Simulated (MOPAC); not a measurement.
**C2H3BrO (acetyl bromide): MNDOD**

What is the adiabatic ionisation energy of C2H3BrO (acetyl bromide) at MNDOD? 

Program for the calculation: MOPAC 23.2.5.

8 further runs of the same task are left out: 1 that didn't finish, 7 set aside as unsound or not needed.

**Experimental background.**

CRC Handbook of Chemistry and Physics quotes, for the gas at 298.15 K: heat of formation -45.5 kcal/mol.

The runs below are set against these values where they give the same quantity.

## 1. The structure to begin with

C2H3BrO has 7 atoms, charge 0, and is taken as a singlet. SMILES: `CC(=O)Br`. All atoms were displaced at random from a relaxed shape. The run starts from this shape.

Bond lengths: C1–C2 1.505 Å, C2–O3 1.151 Å, C2–Br4 1.984 Å, C1–H5 1.070 Å, C1–H6 1.091 Å, C1–H7 1.105 Å. Angles: C1–C2–O3 127.3°, C1–C2–Br4 112.0°, O3–C2–Br4 120.7°, C2–C1–H5 110.8°, C2–C1–H6 109.7°, C2–C1–H7 109.2°, H5–C1–H6 110.5°, H5–C1–H7 110.7°, H6–C1–H7 105.7°.

## 2. A geometry optimisation at MNDOD

Input file job.mop:

```
mndod bonds gradients disp cycles=300 gnorm=0.01 aux(precision=6) threads=1
C2H3BrO

C 0.316555 1 0.585965 1 0.242420 1
C -0.361332 1 -0.741350 1 0.035247 1
O -0.606301 1 -1.531529 1 0.835216 1
Br -0.791661 1 -1.065044 1 -1.874371 1
H 0.551261 1 0.736027 1 1.276021 1
H -0.325265 1 1.388047 1 -0.124012 1
H 1.231043 1 0.628428 1 -0.376964 1
```

On the command line:

```console
$ mopac job.mop
```

job.out:

```text
MOPAC v23.2.5
MNDOD CALCULATION RESULTS
[...]
 *  GNORM      - EXIT WHEN GRADIENT NORM DROPS BELOW 0.010
[...]
           Empirical Formula: C2 H3 O Br  =     7 atoms
      MOLECULAR POINT GROUP   :   Cs
[...]
 CYCLE:     1 TIME:   0.000 TIME LEFT:  2.00D  GRAD.:   263.842 HEAT: -35.11551
[...]
 CYCLE:    29 TIME:   0.000 TIME LEFT:  2.00D  GRAD.:     0.033 HEAT: -42.66086
[...]
     SCF FIELD WAS ACHIEVED
[...]
                              SUM =        -42.66086 KCAL/MOL = FINAL HEAT OF FORMATION
          TOTAL ENERGY            =       -869.42000 EV
          ELECTRONIC ENERGY       =      -2255.91172 EV
          CORE-CORE REPULSION     =       1386.49172 EV
          COSMO AREA              =        107.15 SQUARE ANGSTROMS
          COSMO VOLUME            =         92.66 CUBIC ANGSTROMS
          GRADIENT NORM           =          0.03262          =       0.01233 PER ATOM
          IONIZATION POTENTIAL    =         10.660314 EV
          HOMO LUMO ENERGIES (EV) =        -10.660 -0.107
          NO. OF FILLED LEVELS    =         12
          MOLECULAR WEIGHT        =        122.9491         POINT GROUP:  Cs
[...]
                             CARTESIAN COORDINATES
   1    C        0.327611396     0.608567853     0.225286568
   2    C       -0.351277959    -0.727445099    -0.011793684
   3    O       -0.633035726    -1.569017829     0.814723362
   4   Br       -0.793485761    -1.074504108    -1.849109287
   5    H        0.566570614     0.754661189     1.298518513
   6    H       -0.334186258     1.438506990    -0.096109574
   7    H        1.274544022     0.666900748    -0.349107922
           Empirical Formula: C2 H3 O Br  =     7 atoms
      MOLECULAR POINT GROUP   :   Cs
[...]
              NET ATOMIC CHARGES AND DIPOLE CONTRIBUTIONS
  ATOM NO.   TYPE          CHARGE      No. of ELECS.   s-Pop       p-Pop       d-Pop
    1          C           0.014266        3.9857     1.21882     2.76691
    2          C           0.214835        3.7852     1.28408     2.50108
    3          O          -0.219099        6.2191     1.87967     4.33943
    4         Br          -0.115720        7.1157     1.95312     5.13708     0.02552
    5          H           0.031946        0.9681     0.96805
    6          H           0.036889        0.9631     0.96311
    7          H           0.036883        0.9631     0.96312
 DIPOLE           X         Y         Z       TOTAL
 POINT-CHG.     1.021     2.028     0.294     2.290
 HYBRID         0.135     0.207     0.242     0.346
 SUM            1.156     2.235     0.536     2.573
[...]
 * JOB ENDED NORMALLY *
[...]
```

Run time: 0.1 s. Hardware: 1 thread of Arm Neoverse N1, shared host.

Steps, from the record of the run:

| step | energy from the first frame kept (eV) | largest force (eV/Å) |
| --- | --- | --- |
| 0 | 0.0000 | 8.0416 |
| 2 | -0.2939 | 0.8819 |
| 4 | -0.3188 | 0.4257 |
| 6 | -0.3245 | 0.1423 |
| 8 | -0.3265 | 0.1463 |
| 10 | -0.3269 | 0.0316 |
| 12 | -0.3272 | 0.0085 |
| 14 | -0.3272 | 0.0025 |
| 16 | -0.3272 | 0.0019 |
| 18 | -0.3272 | 0.0013 |
| 20 | -0.3272 | 0.0009 |
| 22 | -0.3272 | 0.0010 |
| 24 | -0.3272 | 0.0009 |
| 26 | -0.3272 | 0.0016 |
| 28 | -0.3272 | 0.0010 |

After the run. Bond lengths: C1–C2 1.517 Å, C2–O3 1.213 Å, C2–Br4 1.921 Å, C1–H5 1.109 Å, C1–H6 1.109 Å, C1–H7 1.109 Å. Angles: C1–C2–O3 127.5°, C1–C2–Br4 114.3°, O3–C2–Br4 118.2°, C2–C1–H5 111.3°, C2–C1–H6 110.3°, C2–C1–H7 110.3°, H5–C1–H6 108.1°, H5–C1–H7 108.1°, H6–C1–H7 108.7°.

## 3. The doublet cation: a geometry optimisation at MNDOD

Input file mol.mop:

```
MNDOD CYCLES=300 GNORM=0.05 DOUBLET DISP CHARGE=1 AUX(PRECISION=6) T=10M THREADS=1
C2H3BrO optimise

C      0.327611 1     0.608568 1     0.225287 1
C     -0.351278 1    -0.727445 1    -0.011794 1
O     -0.633036 1    -1.569018 1     0.814723 1
Br    -0.793486 1    -1.074504 1    -1.849109 1
H      0.566571 1     0.754661 1     1.298519 1
H     -0.334186 1     1.438507 1    -0.096110 1
H      1.274544 1     0.666901 1    -0.349108 1
```

On the command line:

```console
$ mopac mol.mop
```

mol.out:

```text
MOPAC v23.2.5
MNDOD CALCULATION RESULTS
[...]
 *  GNORM      - EXIT WHEN GRADIENT NORM DROPS BELOW 0.050
[...]
           Empirical Formula: C2 H3 O Br  =     7 atoms
      MOLECULAR POINT GROUP   :   Cs
[...]
 CYCLE:     1 TIME:   0.078 TIME LEFT: 10.00M  GRAD.:    72.097 HEAT:  196.8478
[...]
 CYCLE:    27 TIME:   0.000 TIME LEFT: 10.00M  GRAD.:     0.037 HEAT:  193.7010
[...]
     SCF FIELD WAS ACHIEVED
[...]
                              SUM =        193.70100 KCAL/MOL = FINAL HEAT OF FORMATION
          TOTAL ENERGY            =       -859.17058 EV
          ELECTRONIC ENERGY       =      -2225.16238 EV
          CORE-CORE REPULSION     =       1365.99179 EV
          COSMO AREA              =        108.63 SQUARE ANGSTROMS
          COSMO VOLUME            =         94.16 CUBIC ANGSTROMS
          GRADIENT NORM           =          0.03722          =       0.01407 PER ATOM
          IONIZATION POTENTIAL    =         16.666127 EV
          ALPHA SOMO LUMO (EV)    =        -16.986 -6.601
          BETA  SOMO LUMO (EV)    =        -16.666 -9.649
          NO. OF ALPHA ELECTRONS  =         12
          NO. OF BETA  ELECTRONS  =         11
          MOLECULAR WEIGHT        =        122.9491         POINT GROUP:  Cs
[...]
                             CARTESIAN COORDINATES
   1    C        0.341689354     0.636147726     0.231662159
   2    C       -0.325239386    -0.712579799     0.109238076
   3    O       -0.648069351    -1.606443950     0.819969495
   4   Br       -0.804985157    -1.081056998    -1.897250088
   5    H        0.590042402     0.822554021     1.299670168
   6    H       -0.339698508     1.438875153    -0.118714303
   7    H        1.280380504     0.659576293    -0.359739265
           Empirical Formula: C2 H3 O Br  =     7 atoms
      MOLECULAR POINT GROUP   :   Cs
[...]
              NET ATOMIC CHARGES AND DIPOLE CONTRIBUTIONS
  ATOM NO.   TYPE          CHARGE      No. of ELECS.   s-Pop       p-Pop       d-Pop
    1          C           0.021138        3.9789     1.22301     2.75585
    2          C           0.234080        3.7659     1.32912     2.43680
    3          O          -0.040952        6.0410     1.87511     4.16585
    4         Br           0.532561        6.4674     1.97169     4.47335     0.02240
    5          H           0.099059        0.9009     0.90094
    6          H           0.077086        0.9229     0.92291
    7          H           0.077028        0.9230     0.92297
 DIPOLE           X         Y         Z       TOTAL
 POINT-CHG.     1.216     2.282     0.791     2.704
 HYBRID        -0.047    -0.099     0.011     0.110
 SUM            1.169     2.182     0.801     2.602
[...]
                    (S**2)  =    0.765385
[...]
 * JOB ENDED NORMALLY *
[...]
```

Wall time 0.2 s (1 thread of Arm Neoverse N1, shared host).

Steps, from the record of the run:

| step | energy from the first frame kept (eV) | largest force (eV/Å) |
| --- | --- | --- |
| 0 | 0.0000 | 2.5403 |
| 2 | -0.1095 | 0.8511 |
| 4 | -0.1220 | 0.7242 |
| 6 | -0.1324 | 0.2725 |
| 8 | -0.1355 | 0.1486 |
| 10 | -0.1360 | 0.0354 |
| 12 | -0.1363 | 0.0331 |
| 14 | -0.1364 | 0.0105 |
| 16 | -0.1364 | 0.0061 |
| 18 | -0.1364 | 0.0041 |
| 20 | -0.1364 | 0.0032 |
| 22 | -0.1364 | 0.0018 |
| 24 | -0.1364 | 0.0023 |
| 26 | -0.1365 | 0.0011 |

After the run. Bond lengths: C1–C2 1.510 Å, C2–O3 1.187 Å, C2–Br4 2.096 Å, C1–H5 1.112 Å, C1–H6 1.110 Å, C1–H7 1.110 Å. Angles: C1–C2–O3 138.1°, C1–C2–Br4 109.6°, O3–C2–Br4 112.3°, C2–C1–H5 109.0°, C2–C1–H6 110.5°, C2–C1–H7 110.4°, H5–C1–H6 108.6°, H5–C1–H7 108.6°, H6–C1–H7 109.6°.

## 4. Summary of results

At MNDOD:

| quantity | value |
| --- | --- |
| run 1, MNDOD: total energy at the end | -31.95060 Eh |
| run 1, MNDOD: dipole moment | 2.57 D |
| run 1, MNDOD: HOMO energy | -10.66 eV |
| run 1, MNDOD: LUMO energy | -0.11 eV |
| run 1, MNDOD: HOMO–LUMO gap | 10.55 eV |
| run 1, MNDOD: heat of formation | -42.7 kcal/mol |
| doublet cation: total energy at the end | -31.57394 Eh |
| doublet cation: HOMO energy (over α and β) | -16.67 eV |
| doublet cation: LUMO energy (over α and β) | -9.65 eV |
| doublet cation: heat of formation | 193.7 kcal/mol |
| doublet cation: ⟨S²⟩ | 0.765 |
| adiabatic ionisation energy (to the doublet cation, no zero-point term) | 10.250 eV |

**Reading.** The adiabatic ionisation energy (to the doublet cation, no zero-point term) is 10.25 eV (989 kJ/mol). The optimisation (run 1, MNDOD) took 28 steps and changed the energy by -0.327 eV. The measured heat of formation at 298 K is -45.5 kcal/mol (CRC Handbook of Chemistry and Physics); the method is off by +2.8 kcal/mol. The optimisation (doublet cation) took 26 steps and changed the energy by -0.136 eV.
